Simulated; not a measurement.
**Fe2O3 (R-3c): electronic structure**

Aim: bands, density of states, charges and moments of Fe2O3 (R-3c) at its relaxed cell.

Method: DFT PBE+U (U_eff = 4 eV on Fe 3d), scalar-relativistic, plane waves, PAW.

### 1 The starting structure

It takes space group R-3c (No. 167, trigonal). The conventional cell has a = 5.104 Å, b = 5.104 Å, c = 13.942 Å, α = 90.00°, β = 90.00°, γ = 120.00°. Around Fe (site symmetry 3) lie 6 O at 1.97 to 2.14 Å. Around O (site symmetry 2) lie 4 Fe at 1.97 to 2.14 Å.

Coordinates:

```cif
data_structure
_symmetry_space_group_name_H-M 'R-3c:H'
_symmetry_Int_Tables_number 167
_cell_length_a 5.1041
_cell_length_b 5.1041
_cell_length_c 13.9424
_cell_angle_alpha 90.000
_cell_angle_beta 90.000
_cell_angle_gamma 120.000
_cell_volume 314.56
loop_
_atom_site_label
_atom_site_type_symbol
_atom_site_symmetry_multiplicity
_atom_site_Wyckoff_symbol
_atom_site_fract_x
_atom_site_fract_y
_atom_site_fract_z
_atom_site_occupancy
Fe1 Fe 12 c 0.66667 0.33333 0.18866 1
O1 O 18 e 0.63890 0.66667 0.41667 1
```

The moments start at Fe 4.19, -4.19 μB.

### 2 The electronic structure

input.yaml

```yaml
crystal:
  lattice:
    - [2.5520436017, 1.4734230604, 4.6474544208]
    - [-2.5520436017, 1.4734230604, 4.6474544208]
    - [0.0, -2.9468461208, 4.6474544208]
  atoms:
    - { symbol: Fe, position: [0.3553279774, 0.3553279774, 0.3553279774], spin: 4.19 }
    - { symbol: Fe, position: [0.1446720235, 0.1446720235, 0.1446720235], spin: -4.19 }
    - { symbol: Fe, position: [0.6446720226, 0.6446720226, 0.6446720226], spin: 4.19 }
    - { symbol: Fe, position: [0.8553279765, 0.8553279765, 0.8553279765], spin: -4.19 }
    - { symbol: O, position: [0.5555685575, 0.9444314413, 0.2500000012] }
    - { symbol: O, position: [0.2500000012, 0.5555685575, 0.9444314413] }
    - { symbol: O, position: [0.9444314413, 0.2500000012, 0.5555685575] }
    - { symbol: O, position: [0.4444314425, 0.0555685587, 0.7499999988] }
    - { symbol: O, position: [0.7499999988, 0.4444314425, 0.0555685587] }
    - { symbol: O, position: [0.0555685587, 0.7499999988, 0.4444314425] }
basis:
  ecutwfc: 420
  ecutrho_ratio: 4
kpoints:
  mp_grid: { grid: [4, 4, 4] }
  band_path:
    path:
      - [[0.0, 0.0, 0.0], [0.5, 0.5, 0.5], [0.76632429, 0.23367571, 0.5]]
      - [[0.5, -0.23367571, 0.23367571], [0.5, 0.0, 0.0], [0.0, 0.0, 0.0], [0.36683785, -0.36683785, 0.0]]
      - [[0.63316215, 0.0, 0.36683785], [0.5, 0.0, 0.5], [0.0, 0.0, 0.0]]
    npoints: 10
hamiltonian:
  xc: pbe
  hubbard: { sites: [{ species: Fe, l: d, u_eff: 4.0 }] }
scf:
  occupations: { method: gaussian, width: 0.05 }
  lower_state_search: "off"
  n_extra_bands: 42
output:
  forces: true
  stress: true
  eigenvalues: true
  populations: true
  hubbard: { sites: [{ species: Fe, l: d }] }
  dos: { projected: true, de: 0.02, nscf_kmesh: { grid: [6, 6, 6] } }
  bader: false
magnetization:
  spin_polarized: true
checkpoint:
  read: start.run
  write: ck
  compress: false
  write_wavefunctions: false
  write_every: 100000
```

The run starts from a saved state of the same cell, the folder start.run.

Started as:

```sh
$ dft run input.yaml --threads 4 --pin off --max-ram 10240MiB --backend cpu --events-out ev --progress --plain --runs-dir out
```

Q: Predict the outcome of this session. Wanted: pressure; gap; spin moments in spheres.

**Answer**, as computed:

| quantity | value |
| --- | --- |
| pressure | -0.01 GPa |
| gap | 2.12 eV on the path, indirect |
| spin moments in spheres | Fe 3.81, -3.81 μB |

Only this one magnetic order is considered here. The valence top lies between Γ and S0 and the conduction bottom at F, 2.12 eV higher: an indirect gap; the top 0.3 eV of the valence band is led by O 2p (80 % of the projected weight), the lowest 0.3 eV of the conduction band by Fe 3d (90 % of the projected weight). Measured lattice constant a of Fe2O3: 5.0351 Å (quoted in “Strong shape dependence of the Morin transition in alpha-Fe2O3 single-crystalline nanostructures”, 2013, arxiv:1310.0813). This calculation gives 5.104 Å (+1.4 %). 2 values of this kind are on record (5.0351 to 5.038 Å); this one was drawn at random. 1 more, off the median of the measured values, is set aside. The calculation is for 0 K without zero-point motion. Against the measured lattice constant c of Fe2O3, 13.7438 Å (powder; quoted in “The Relationship between the Structural Characteristics of α-Fe2O3 Catalysts and Their Lattice Oxygen Reactivity Regarding Hydrogen”, 2023, pmc:10304495), the calculated 13.942 Å is off by +1.4 %. 3 values of this kind are on record (13.7438 to 13.77 Å); this one was drawn at random among those near their median, those with a stated uncertainty first. Open d and f shells can converge to several self-consistent states; these numbers belong to the ones reached here.

**Sources of the measured values.**

From “Strong shape dependence of the Morin transition in alpha-Fe2O3 single-crystalline nanostructures”, 2013, arxiv:1310.0813, for a bulk crystal of Fe2O3: lattice constant a 5.0351 Å.

From “The Relationship between the Structural Characteristics of α-Fe2O3 Catalysts and Their Lattice Oxygen Reactivity Regarding Hydrogen”, 2023, pmc:10304495, for a powder of Fe2O3: lattice constant c 13.7438 ± 0.0001 Å.

The run behind this (10 atoms in its input, 2 SCF iterations) took 28 s on 4 threads of Arm Neoverse V2, with a peak memory of 1.2 GiB. The host was shared, so the time is rough. The program was a development build.
